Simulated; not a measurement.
# SrCu2Ge2: properties at the relaxed cell

The task, for SrCu2Ge2: relax it again with other functionals.

Method: DFT PBE, scalar-relativistic, plane waves, PAW.

2 further runs of the same task are left out: 2 that didn't finish.

### 1 The structure to begin with

The structure is tetragonal, space group I4/mmm (No. 139). The conventional cell has a = 4.293 Å, b = 4.293 Å, c = 10.287 Å, α = 90.00°, β = 90.00°, γ = 90.00°. Around Sr (site symmetry 4/mmm) lie 8 Ge at 3.31 Å and 8 Cu at 3.35 Å. Cu (site symmetry -4m2) has 4 Ge at 2.49 Å as nearest neighbours. Ge (site symmetry 4mm) is surrounded by 4 Cu at 2.49 Å and 1 Ge at 2.62 Å.

Structure file:

```cif
data_structure
_symmetry_space_group_name_H-M 'I4/mmm'
_symmetry_Int_Tables_number 139
_cell_length_a 4.2929
_cell_length_b 4.2929
_cell_length_c 10.2873
_cell_angle_alpha 90.000
_cell_angle_beta 90.000
_cell_angle_gamma 90.000
_cell_volume 189.58
loop_
_atom_site_label
_atom_site_type_symbol
_atom_site_symmetry_multiplicity
_atom_site_Wyckoff_symbol
_atom_site_fract_x
_atom_site_fract_y
_atom_site_fract_z
_atom_site_occupancy
Sr1 Sr 2 a 0.00000 0.00000 0.00000 1
Cu1 Cu 4 d 0.50000 0.00000 0.25000 1
Ge1 Ge 4 e 0.50000 0.50000 0.12722 1
```

It goes back to an entry of the Materials Project, which need not be the stable form.

This cell was relaxed beforehand with the same method: volume 18.96 Å³/atom, gap on the mesh none (metal).

### 2 Relaxing with LDA

Contents of input.yaml:

```yaml
crystal:
  lattice:
    - [-2.1464488025, 2.1464488025, 5.1436671658]
    - [2.1464488025, -2.1464488025, 5.1436671658]
    - [2.1464488025, 2.1464488025, -5.1436671658]
  atoms:
    - { symbol: Sr, position: [0.0, 0.0, 0.0] }
    - { symbol: Cu, position: [0.25, 0.75, 0.5] }
    - { symbol: Cu, position: [0.75, 0.25, 0.5] }
    - { symbol: Ge, position: [0.6272152742, 0.6272152742, 0.0] }
    - { symbol: Ge, position: [0.3727847258, 0.3727847258, 0.0] }
basis:
  ecutwfc: 420
kpoints:
  mp_grid: { grid: [12, 12, 12] }
hamiltonian:
  xc: lda
scf:
  occupations: { method: gaussian, width: 0.1 }
output:
  forces: true
  stress: true
  eigenvalues: true
relax:
  adjacent_minimum: "off"
  f_tol: 0.005
  max_steps: 50
  cell: { stress_tol: 0.05 }
```

Command:

```console
dft run input.yaml --threads 1 --pin off --max-ram 2560MiB --backend cpu --events-out ev --progress --plain --runs-dir out
```

What it wrote:

```text
Warning: RAYON_NUM_THREADS=1 ignored (pool sized by the plan → 1); use --threads N
Engine: dft, x86_64-unknown-linux-gnu
Pseudopotentials: kind: paw
Pseudopotential: Sr, paw, valence charge 10, recommended cutoff 420 eV (normal), Sr.paw
Pseudopotential: Cu, paw, valence charge 19, recommended cutoff 420 eV (normal), Cu.paw
Pseudopotential: Ge, paw, valence charge 14, recommended cutoff 420 eV (normal), Ge.paw
Functional definition: SPW92
  exchange = slater_x
  correlation = pw_c
Crystal: 5 atoms, lattice volume = 94.792 Å³
Basis set: ecut = 420 eV, 1865 PW (Γ)
Bands: 46, of which v1, the nominal top of the filled ones, is band 38 counted from 1 (37 counted from 0)
Symmetry: 16 space group operations
Space group: I4/mmm (ITA 139), of the structure as read, at distance tolerance 4.6e-5 Å
k-points: 163 of 1728
Non-local potential: Sr, projectors of the file, l = 0: 3, l = 1: 2, l = 2: 2
Non-local potential: Cu, projectors of the file, l = 0: 3, l = 1: 2, l = 2: 3, l = 3: 1
Non-local potential: Ge, projectors of the file, l = 0: 2, l = 1: 2, l = 2: 3, l = 3: 1
PAW form: soft (Blöchl's): semilocal exchange-correlation on the pseudo side does not see the compensation charge
PAW frozen core: Sr, regenerated for the run's functional, and the local potential with it (the file was generated under x = pbe(κ = 0.804, μ = 0.2195149727645171), c = pbe(β = 0.06672455060314922))
PAW frozen core: Cu, regenerated for the run's functional, and the local potential with it (the file was generated under x = pbe(κ = 0.804, μ = 0.2195149727645171), c = pbe(β = 0.06672455060314922))
PAW frozen core: Ge, regenerated for the run's functional, and the local potential with it (the file was generated under x = pbe(κ = 0.804, μ = 0.2195149727645171), c = pbe(β = 0.06672455060314922))
PAW one-centre angular grid: Sr, 110 points (default); XC on 64 Gauss nodes
PAW one-centre angular grid: Cu, 590 points (default); XC on 64 Gauss nodes
PAW one-centre angular grid: Ge, 590 points (default); XC on 64 Gauss nodes
Initial density: superposition of atomic densities (neutral atoms: chi_scale 0, normalization atom), corrected by the library's trained network
Initial wavefunctions: pseudopotential atomic-orbital guess
Functional: x = slater, c = lda
SCF iter   1: F=—  HF=-24989.162813 eV  |F-HF|=—  |Δ(HF+E_count)|=         —  Δρ=9.40e-3  dr2=3.60e-2  ethr=1.77e-3  ⟨swp⟩=6.9  Hψ=30926  notcnv=0  defer=83
preconditioner: auto → Kerker (q_TF=auto, 2.630 Å⁻¹)  [metal: Δε(μ)=0.015 eV  Ē_g=15.959 eV  σ=0.100 eV  W_gap=0.08  n_scr=32 (ndim 8)  ℏωp=29.0 eV  f_vac=0.000  D(μ)=1.74/eV (n_scr^D=10)]
SCF iter   2: F=—  HF=-24989.156441 eV  |F-HF|=—  |Δ(HF+E_count)|=   6.37e-3  Δρ=2.55e-3  dr2=4.10e-3  ethr=4.74e-5  ⟨swp⟩=3.0  Hψ=15221  notcnv=0  defer=123
SCF iter   3: F=—  HF=-24989.155872 eV  |F-HF|=—  |Δ(HF+E_count)|=   5.69e-4  Δρ=1.69e-3  dr2=1.63e-3  ethr=5.40e-6  ⟨swp⟩=1.3  Hψ=7092  notcnv=0  defer=123
SCF iter   4: F=—  HF=-24989.155529 eV  |F-HF|=—  |Δ(HF+E_count)|=   3.43e-4  Δρ=2.58e-4  dr2=1.07e-4  ethr=2.14e-6  ⟨swp⟩=2.0  Hψ=9539  notcnv=0  defer=123
SCF iter   5: F=—  HF=-24989.155512 eV  |F-HF|=—  |Δ(HF+E_count)|=   1.70e-5  Δρ=1.02e-4  dr2=2.67e-5  ethr=1.41e-7  ⟨swp⟩=2.9  Hψ=11991  notcnv=0  defer=123
SCF iter   6: F=—  HF=-24989.155513 eV  |F-HF|=—  |Δ(HF+E_count)|=   9.36e-7  Δρ=5.77e-5  dr2=3.06e-6  ethr=3.52e-8  ⟨swp⟩=2.0  Hψ=11761  notcnv=0  defer=123
SCF iter   7: F=—  HF=-24989.155510 eV  |F-HF|=—  |Δ(HF+E_count)|=   2.44e-6  Δρ=2.04e-5  dr2=1.14e-6  ethr=4.03e-9  ⟨swp⟩=2.0  Hψ=11753  notcnv=0  defer=123
SCF iter   8: F=—  HF=-24989.155510 eV  |F-HF|=—  |Δ(HF+E_count)|=   3.19e-7  Δρ=1.25e-5  dr2=1.41e-7  ethr=1.50e-9  ⟨swp⟩=2.0  Hψ=9939  notcnv=0  defer=123
SCF iter   9: F=-24989.155510 eV  HF=-24989.155510 eV  |F-HF|=5.17e-9  |Δ(HF+E_count)|=   1.18e-9  Δρ=1.76e-6  dr2=7.07e-9  ethr=1.32e-10  ⟨swp⟩=9.6  Hψ=31688  notcnv=0
SCF 1 converged in 9 iterations: F = -24989.155510 eV  dr2 = 7.07e-9
relax step   1: F+E_penalty+E_count = -24989.15550998 eV  Δ(F+E_penalty+E_count) = +0.000e0 eV  max|allowed force component| = 2.563e-1 eV/Å  Δτ_max = 0.0000 Å  P = -6.781 GPa  Ω = 94.792 Å³  (9 SCF iters, dr2 threshold 1.00e-7 eV, accepted)
Crystal: 5 atoms, lattice volume = 87.467 Å³
Basis set: ecut = 420 eV, 1677 PW (Γ)
Initial density: handed on by an earlier stage of this run
Initial wavefunctions: those handed on with the density
iter 1 solved again at ethr=8.50e-4 eV; its pass at ethr=3.10e-3 eV (dr2=6.46e-1 eV) is discarded
SCF iter   1: F=—  HF=-24989.437506 eV  |F-HF|=—  |Δ(HF+E_count)|=         —  Δρ=2.85e-2  dr2=6.50e-1  ethr=8.50e-4  ⟨swp⟩=1.1  Hψ=33274  notcnv=0
preconditioner: auto → Kerker (q_TF=auto, 2.665 Å⁻¹)  [metal: Δε(μ)=0.016 eV  Ē_g=16.151 eV  σ=0.100 eV  W_gap=0.09  n_scr=32 (ndim 8)  ℏωp=30.2 eV  f_vac=0.000  D(μ)=1.76/eV (n_scr^D=10)]
SCF iter   2: F=—  HF=-24989.359611 eV  |F-HF|=—  |Δ(HF+E_count)|=   7.79e-2  Δρ=5.83e-3  dr2=7.15e-2  ethr=8.50e-4  ⟨swp⟩=2.0  Hψ=10567  notcnv=0
SCF iter   3: F=—  HF=-24989.342957 eV  |F-HF|=—  |Δ(HF+E_count)|=   1.67e-2  Δρ=4.60e-3  dr2=3.85e-2  ethr=9.40e-5  ⟨swp⟩=2.2  Hψ=10278  notcnv=0  defer=3
SCF iter   4: F=—  HF=-24989.336725 eV  |F-HF|=—  |Δ(HF+E_count)|=   6.23e-3  Δρ=1.16e-3  dr2=3.40e-3  ethr=5.07e-5  ⟨swp⟩=2.0  Hψ=8733  notcnv=0  defer=3
SCF iter   5: F=—  HF=-24989.336233 eV  |F-HF|=—  |Δ(HF+E_count)|=   4.92e-4  Δρ=2.93e-4  dr2=1.48e-4  ethr=4.47e-6  ⟨swp⟩=2.0  Hψ=9338  notcnv=0  defer=3
SCF iter   6: F=—  HF=-24989.336266 eV  |F-HF|=—  |Δ(HF+E_count)|=   3.29e-5  Δρ=1.64e-4  dr2=2.79e-5  ethr=1.94e-7  ⟨swp⟩=2.0  Hψ=11822  notcnv=0  defer=40
SCF iter   7: F=—  HF=-24989.336253 eV  |F-HF|=—  |Δ(HF+E_count)|=   1.26e-5  Δρ=7.41e-5  dr2=5.08e-6  ethr=3.67e-8  ⟨swp⟩=2.0  Hψ=11777  notcnv=0  defer=48
SCF iter   8: F=-24989.336251 eV  HF=-24989.336251 eV  |F-HF|=5.49e-8  |Δ(HF+E_count)|=   2.35e-6  Δρ=2.10e-5  dr2=4.39e-7  ethr=6.58e-10  ⟨swp⟩=9.1  Hψ=39303  notcnv=0
SCF 2 converged in 8 iterations: F = -24989.336251 eV  dr2 = 4.39e-7
relax step   2: F+E_penalty+E_count = -24989.33625098 eV  Δ(F+E_penalty+E_count) = -1.807e-1 eV  max|allowed force component| = 2.718e-1 eV/Å  Δτ_max = 0.0206 Å  P = -1.027 GPa  Ω = 87.467 Å³  energy of the carried Pulay correction = +1.794e-3 eV  (8 SCF iters, dr2 threshold 5.00e-7 eV, accepted)
Crystal: 5 atoms, lattice volume = 86.540 Å³
Basis set: ecut = 420 eV, 1669 PW (Γ)
iter 1 solved again at ethr=1.80e-5 eV; its pass at ethr=3.10e-3 eV (dr2=1.37e-2 eV) is discarded
SCF iter   1: F=—  HF=-24989.346690 eV  |F-HF|=—  |Δ(HF+E_count)|=         —  Δρ=4.45e-3  dr2=1.28e-2  ethr=1.80e-5  ⟨swp⟩=2.0  Hψ=28082  notcnv=0
preconditioner: auto → Kerker (q_TF=auto, 2.670 Å⁻¹)  [metal: Δε(μ)=0.002 eV  Ē_g=16.359 eV  σ=0.100 eV  W_gap=0.01  n_scr=32 (ndim 8)  ℏωp=30.4 eV  f_vac=0.000  D(μ)=1.66/eV (n_scr^D=10)]
SCF iter   2: F=—  HF=-24989.344909 eV  |F-HF|=—  |Δ(HF+E_count)|=   1.78e-3  Δρ=8.09e-4  dr2=6.84e-4  ethr=1.69e-5  ⟨swp⟩=2.0  Hψ=9107  notcnv=0
SCF iter   3: F=—  HF=-24989.344610 eV  |F-HF|=—  |Δ(HF+E_count)|=   2.99e-4  Δρ=6.60e-4  dr2=4.83e-4  ethr=9.00e-7  ⟨swp⟩=2.0  Hψ=9416  notcnv=0
SCF iter   4: F=—  HF=-24989.344535 eV  |F-HF|=—  |Δ(HF+E_count)|=   7.54e-5  Δρ=1.64e-4  dr2=2.96e-5  ethr=6.36e-7  ⟨swp⟩=2.0  Hψ=9199  notcnv=0
SCF iter   5: F=—  HF=-24989.344542 eV  |F-HF|=—  |Δ(HF+E_count)|=   7.01e-6  Δρ=3.50e-5  dr2=2.37e-6  ethr=3.89e-8  ⟨swp⟩=2.0  Hψ=9760  notcnv=0
SCF iter   6: F=-24989.344541 eV  HF=-24989.344542 eV  |F-HF|=5.27e-7  |Δ(HF+E_count)|=   1.03e-7  Δρ=1.67e-5  dr2=2.88e-7  ethr=6.58e-10  ⟨swp⟩=7.0  Hψ=35970  notcnv=0
SCF 3 converged in 6 iterations: F = -24989.344541 eV  dr2 = 2.88e-7
relax step   3: F+E_penalty+E_count = -24989.34454135 eV  Δ(F+E_penalty+E_count) = -8.290e-3 eV  max|allowed force component| = 7.238e-2 eV/Å  Δτ_max = 0.0160 Å  P = +0.092 GPa  Ω = 86.540 Å³  energy of the carried Pulay correction = +2.031e-3 eV  (6 SCF iters, dr2 threshold 5.00e-7 eV, accepted)
Crystal: 5 atoms, lattice volume = 86.698 Å³
iter 1 solved again at ethr=4.46e-7 eV; its pass at ethr=3.10e-3 eV (dr2=3.39e-4 eV) is discarded
SCF iter   1: F=—  HF=-24989.345096 eV  |F-HF|=—  |Δ(HF+E_count)|=         —  Δρ=5.59e-4  dr2=3.25e-4  ethr=4.46e-7  ⟨swp⟩=2.0  Hψ=29214  notcnv=0
preconditioner: auto → Kerker (q_TF=auto, 2.669 Å⁻¹)  [metal: Δε(μ)=0.003 eV  Ē_g=16.383 eV  σ=0.100 eV  W_gap=0.02  n_scr=32 (ndim 8)  ℏωp=30.4 eV  f_vac=0.000  D(μ)=1.65/eV (n_scr^D=10)]
SCF iter   2: F=—  HF=-24989.345058 eV  |F-HF|=—  |Δ(HF+E_count)|=   3.86e-5  Δρ=2.59e-4  dr2=9.73e-5  ethr=4.27e-7  ⟨swp⟩=1.2  Hψ=7545  notcnv=0
SCF iter   3: F=—  HF=-24989.345040 eV  |F-HF|=—  |Δ(HF+E_count)|=   1.72e-5  Δρ=1.96e-4  dr2=5.18e-5  ethr=1.28e-7  ⟨swp⟩=2.0  Hψ=9633  notcnv=0
SCF iter   4: F=—  HF=-24989.345030 eV  |F-HF|=—  |Δ(HF+E_count)|=   1.01e-5  Δρ=5.05e-5  dr2=2.35e-6  ethr=6.81e-8  ⟨swp⟩=2.0  Hψ=9209  notcnv=0
iter 5 did not close the SCF: its close was put off for the readings that it lacked (scf_convergence_deferred on its scf_iter line)
SCF iter   5: F=-24989.345030 eV  HF=-24989.345030 eV  |F-HF|=9.09e-8  |Δ(HF+E_count)|=   5.80e-7  Δρ=9.52e-6  dr2=1.04e-7  ethr=3.10e-9  ⟨swp⟩=2.0  Hψ=9846  notcnv=0
SCF iter   6: F=-24989.345030 eV  HF=-24989.345030 eV  |F-HF|=4.00e-8  |Δ(HF+E_count)|=   9.67e-9  Δρ=5.35e-6  dr2=4.00e-8  ethr=1.37e-10  ⟨swp⟩=3.0  Hψ=28663  notcnv=0
SCF 4 converged in 6 iterations: F = -24989.345030 eV  dr2 = 4.00e-8
relax step   4: F+E_penalty+E_count = -24989.34502979 eV  Δ(F+E_penalty+E_count) = -4.884e-4 eV  max|allowed force component| = 2.579e-4 eV/Å  Δτ_max = 0.0071 Å  P = -0.004 GPa  Ω = 86.698 Å³  energy of the carried Pulay correction = +1.991e-3 eV  (6 SCF iters, dr2 threshold 3.27e-7 eV, accepted)
Initial wavefunctions: pseudopotential atomic-orbital guess (no wavefunctions were taken with the density)
iter 1 solved again at ethr=3.05e-6 eV; its pass at ethr=3.10e-3 eV (dr2=2.32e-3 eV) is discarded
SCF iter   1: F=—  HF=-24989.342905 eV  |F-HF|=—  |Δ(HF+E_count)|=         —  Δρ=1.28e-4  dr2=1.77e-6  ethr=3.05e-6  ⟨swp⟩=3.2  Hψ=47415  notcnv=0
eigensolver tolerance schedule: the retry pair's looser diagonalisation over-reported the residual by 1305.93 of it (diagonalisation noise at an unbounded share of the residual, at the tolerance the schedule requests for it); recorded, not acted on — ethr = c·dr2/N_el stays at c = 1.0e-1
preconditioner: auto → Kerker (q_TF=auto, 2.669 Å⁻¹)  [metal: Δε(μ)=0.006 eV  Ē_g=16.379 eV  σ=0.100 eV  W_gap=0.03  n_scr=32 (ndim 8)  ℏωp=30.4 eV  f_vac=0.000  D(μ)=1.65/eV (n_scr^D=10)]
SCF iter   2: F=—  HF=-24989.342911 eV  |F-HF|=—  |Δ(HF+E_count)|=   5.28e-6  Δρ=7.17e-5  dr2=1.28e-6  ethr=2.33e-9  ⟨swp⟩=3.0  Hψ=16579  notcnv=0
SCF iter   3: F=—  HF=-24989.342911 eV  |F-HF|=—  |Δ(HF+E_count)|=   3.79e-8  Δρ=3.19e-5  dr2=2.35e-7  ethr=1.68e-9  ⟨swp⟩=2.0  Hψ=12209  notcnv=0
SCF iter   4: F=—  HF=-24989.342910 eV  |F-HF|=—  |Δ(HF+E_count)|=   9.70e-8  Δρ=6.35e-6  dr2=2.48e-8  ethr=3.09e-10  ⟨swp⟩=2.7  Hψ=13613  notcnv=0
SCF iter   5: F=—  HF=-24989.342910 eV  |F-HF|=—  |Δ(HF+E_count)|=   6.20e-9  Δρ=2.37e-6  dr2=4.26e-9  ethr=3.26e-11  ⟨swp⟩=2.0  Hψ=12439  notcnv=0
SCF iter   6: F=—  HF=-24989.342910 eV  |F-HF|=—  |Δ(HF+E_count)|=   1.07e-9  Δρ=6.92e-7  dr2=4.89e-10  ethr=5.61e-12  ⟨swp⟩=2.0  Hψ=12217  notcnv=0
SCF iter   7: F=-24989.342910 eV  HF=-24989.342910 eV  |F-HF|=5.09e-11  |Δ(HF+E_count)|=  5.82e-11  Δρ=1.29e-7  dr2=3.84e-11  ethr=1.00e-12  ⟨swp⟩=3.9  Hψ=29500  notcnv=0
SCF 5 converged in 7 iterations: F = -24989.342910 eV  dr2 = 3.84e-11
relax step   5: F+E_penalty+E_count = -24989.34291046 eV  Δ(F+E_penalty+E_count) = +2.119e-3 eV  max|allowed force component| = 7.074e-5 eV/Å  Δτ_max = 0.0000 Å  P = +0.002 GPa  Ω = 86.698 Å³  stress off target by 1.80e-2 GPa  SCF on the basis re-selected at this cell (its energy is not comparable with the rows above)  (7 SCF iters)
basis re-selected at this cell: Δ(F+E_penalty+E_count) = +2.119e-3 eV, ΔP = +0.006 GPa vs the last step (what re-selecting the basis moved, of the pressure what is left beyond the Pulay correction that the steps carried, after the strain that the cell walked since its last selection, with what the two solves' SCF thresholds leave and, on support functions, any second-order correction that the steps lacked; it is no measure of the basis error at this ecutwfc). This SCF's stress stands 1.80e-2 GPa from its target on what of the cell is left free (relax.cell.stress_tol is 5.00e-2 GPa) and its largest allowed force component is 7.07e-5 eV/Å (relax.f_tol is 5.00e-3 eV/Å): within both
SCF converged after 7 iterations
Free energy (F): -24989.342910 eV
Harris-Foulkes:  -24989.342910 eV  (|F-HF|=5.09e-11)
Internal energy: -24989.334671 eV  (E = F + TS)
E sigma→0 (E₀):  -24989.338791 eV
Entropy (-TS):   -0.008239 eV (-1.648 meV/atom)
Fermi energy:    12.348172 eV
--- Per-component energies (eV) ---
  E_band       = -1126.889114
  E_kinetic    = 1076.703911
  E_local      = -15740.969761  (includes V_loc(G=0)·N_el)
  E_nonlocal   = 1836.243411
  E_hartree    = 6904.664182
  E_xc         = -504.199070
  E_vxc        = -528.421947  (∫ρ·V_xc dr)
  E_paw        = -9665.229099  (= ΣΔE_a)
  E_vpaw       = -1579.773906  (= ΣTr[D̂ρ^β])
  E_aug_tail   = 0.001062  (compensation charges beyond the density's cutoff)
  E_ewald      = -8901.559416
  E_core_change = 5.010108  (= ΣΔE_core)
  E_smearing   = -0.008239  (= −TS)
  E_closure    = 0.000000  (closes the sum)
  Σ components = -24989.342910   (vs F -24989.342910, Δ=0.00e0)
--- Forces (eV/Å), atoms counted from 1 ---
  atom   1  Sr    -0.00000000     0.00000000    -0.00000000
  atom   2  Cu     0.00000000     0.00000000     0.00000000
  atom   3  Cu     0.00000000    -0.00000000     0.00000000
  atom   4  Ge     0.00000000     0.00000000     0.00007074
  atom   5  Ge     0.00000000     0.00000000    -0.00007074
  max |Σ_I F_I| component: 2.08e-17 eV/Å
--- Stress (GPa, compression-positive) ---
       -0.006066       0.000000       0.000000
        0.000000      -0.006066       0.000000
       -0.000000      -0.000000       0.018000
  P = ⅓ Tr σ = 0.0020 GPa (0.020 kbar)
--- Band table (eV; the first three rows and the last of 163) ---
  k-point 0: bands = ["-99.8723", "-99.8712", "-57.6977", "-57.6961", "-57.6854", "-57.6854", "-57.6761", "-57.6761", "-22.0937", "-11.9763", "-11.9120", "-11.9120", "-11.8523", "-11.8507", "-11.8507", "-11.8472", "-11.8383", "-11.8238", "-11.8073", "-4.2855", "-4.2021", "-4.2021", "1.1701", "4.8479", "6.9400", "8.3455", "8.3455", "8.4885", "9.0821", "9.0821", "9.1779", "9.2849", "9.4370", "9.7322", "9.8287", "10.8653", "10.8653", "13.0908", "13.6471", "13.6471", "14.6644", "15.8884", "16.4267", "17.0994", "18.4524", "19.4056"]
  k-point 1: bands = ["-99.8723", "-99.8712", "-57.6976", "-57.6961", "-57.6855", "-57.6848", "-57.6767", "-57.6760", "-22.0924", "-11.9764", "-11.9125", "-11.9121", "-11.8520", "-11.8511", "-11.8504", "-11.8466", "-11.8384", "-11.8241", "-11.8070", "-4.2820", "-4.2248", "-4.2136", "1.2920", "4.8173", "7.0260", "8.2432", "8.3772", "8.5381", "8.9092", "9.0406", "9.2683", "9.3794", "9.4058", "9.6450", "9.7164", "10.6866", "10.8895", "12.5342", "13.0316", "14.4125", "15.2858", "15.8990", "16.7804", "17.7482", "18.3749", "19.3979"]
  k-point 2: bands = ["-99.8722", "-99.8714", "-57.6975", "-57.6963", "-57.6857", "-57.6829", "-57.6786", "-57.6759", "-22.0891", "-11.9764", "-11.9140", "-11.9125", "-11.8519", "-11.8512", "-11.8495", "-11.8451", "-11.8385", "-11.8250", "-11.8060", "-4.2781", "-4.2723", "-4.2449", "1.6215", "4.7475", "7.1906", "8.0738", "8.4684", "8.6251", "8.7260", "8.7753", "9.2336", "9.3252", "9.3378", "9.5584", "9.6486", "10.4917", "10.9327", "11.9479", "12.2054", "15.5917", "16.0847", "16.7349", "16.9678", "18.1677", "18.2661", "18.4735"]
  k-point 162: bands = ["-99.8723", "-99.8712", "-57.6977", "-57.6961", "-57.6855", "-57.6855", "-57.6761", "-57.6761", "-22.0931", "-11.9794", "-11.9182", "-11.9182", "-11.8562", "-11.8443", "-11.8443", "-11.8434", "-11.8325", "-11.8296", "-11.8032", "-4.3576", "-4.2042", "-4.2042", "2.5330", "2.5969", "7.6251", "8.3377", "8.3377", "8.4975", "8.7685", "8.9775", "8.9775", "9.0994", "9.4372", "9.8286", "10.8419", "10.8419", "12.7268", "13.1461", "14.3920", "14.5711", "15.0828", "15.0828", "17.0831", "17.4614", "17.8141", "17.9991"]
--- Relaxed structure (4 steps of the walk, 4 accepted, 1 SCFs on fresh bases) ---
  F+E_penalty+E_count = -24989.34291046 eV   max|allowed force component| = 7.074e-5 eV/Å   (the final SCF, on the basis selected at the relaxed cell)
  cell:  # Å, volume = 86.6980 Å³
    - [-2.082560056413682, 2.082560056413682, 4.997511765543674]
    - [2.082560056413682, -2.082560056413682, 4.997511765543674]
    - [2.082560056413682, 2.082560056413682, -4.997511765543674]
  atoms:
    - { symbol: Sr, position: [-3.3725422350631516e-20, -3.3725422350631486e-20, 6.86967288459925e-36] }
    - { symbol: Cu, position: [0.25, 0.75, 0.5] }
    - { symbol: Cu, position: [0.75, 0.25, 0.5] }
    - { symbol: Ge, position: [0.6274650492080441, 0.6274650492080441, -1.1905116823237267e-34] }
    - { symbol: Ge, position: [0.372534950791956, 0.372534950791956, -8.404357129396286e-35] }
```

Wall time 3.4 min (1 thread of AMD EPYC 7R43 (Zen 3), shared host); peak memory 0.8 GiB.

Step by step:

```csv
step,E - E(step 1) (eV/cell),largest force component (eV/Å),pressure (GPa),volume (Å³)
1,0.0000,0.2563,-6.78,94.79
2,-0.1807,0.2718,-1.03,87.47
3,-0.1890,0.0724,0.09,86.54
4,-0.1895,0.0003,0.00,86.70
5,-0.1874,0.0001,0.00,86.70
```

Step 1 is the start. Step 5 repeats the geometry before it on a plane-wave basis chosen anew for that cell, so its energy need not be comparable with the rows above.

Lengths and angles in the start's conventional setting:

|  | before | after | change |
| --- | --- | --- | --- |
| a (Å) | 4.293 | 4.165 | -3.0 % |
| b (Å) | 4.293 | 4.165 | -3.0 % |
| c (Å) | 10.287 | 9.995 | -2.8 % |
| volume (Å³/atom) | 18.96 | 17.34 | -8.5 % |
| shortest distance (Å) | 2.491 | 2.416 | -3.0 % |
| space group (0.01 Å) | I4/mmm | I4/mmm | same |

The run keeps the 16 symmetry operations of the start, so it could not have lowered the symmetry.

[end of part 1 of 2]
